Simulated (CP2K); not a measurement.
The system is ZrB.

```
CELL_PARAMETERS angstrom
3.28805 0.00000 0.00000
1.64402 2.84753 0.00000
1.64402 0.94918 2.68468
ATOMIC_POSITIONS crystal
Zr 0.00000 0.00000 0.00000
B 0.50000 0.50000 0.50000
```

Program: CP2K 2026.2. Alike in all runs: task band structure; no spin polarisation; cell as given; k mesh 10 × 10 × 10.

Problem. Order these runs on this cell by their pressure, lowest first.
A. level PBEsol; potentials or basis POTENTIAL_UZH Zr GTH-PBE-q12, B GTH-PBE-q3; TZVP-MOLOPT-PBE-GTH basis; smearing fermi-dirac 0.05 eV; NGRIDS 5; points a segment of the path (NPOINTS) 10; bands added on the path 2; CUTOFF of the grids 450 Ry
B. level LDA; potentials or basis GTH_POTENTIALS Zr GTH-PADE-q12, B GTH-PADE-q3; TZVP-MOLOPT-PBE-GTH basis; smearing fermi-dirac 0.1 eV; NGRIDS 4; points a segment of the path (NPOINTS) 8; bands added on the path 6; CUTOFF of the grids 450 Ry
C. level r2SCAN; potentials or basis POTENTIAL_UZH Zr GTH-SCAN-q12, B GTH-SCAN-q3; TZVP-MOLOPT-SCAN-GTH basis; smearing fermi-dirac 0.1 eV; NGRIDS 5; points a segment of the path (NPOINTS) 8; bands added on the path 2; CUTOFF of the grids 700 Ry

Solution. B (24.3 GPa), A (31.9 GPa), C (38.1 GPa).

Caveats: the basis of atomic orbitals isn't converged, which shifts pressures, moduli and gaps; the pressure on the cell as given is tens of GPa (some runs); the potentials were made for another functional, which shifts forces and pressure (some runs); so large a pressure means that the cell lies far from this level's equilibrium, or that cutoff or potentials fall short (some runs).

Runs at the PBE level aren't shown here.

Wall-clock times with 2 atoms in the input: PBEsol band structure, 3.2 min; LDA band structure, 3.5 min; r2SCAN band structure, 7.8 min. They ran on one thread of Intel Xeon Platinum 8259CL (Skylake/Cascade Lake). Launch command: `OMP_NUM_THREADS=1 cp2k.psmp -i zrb_bands.inp -o zrb_bands.out`. This isn't a like-for-like benchmark. The hosts were shared with other jobs.
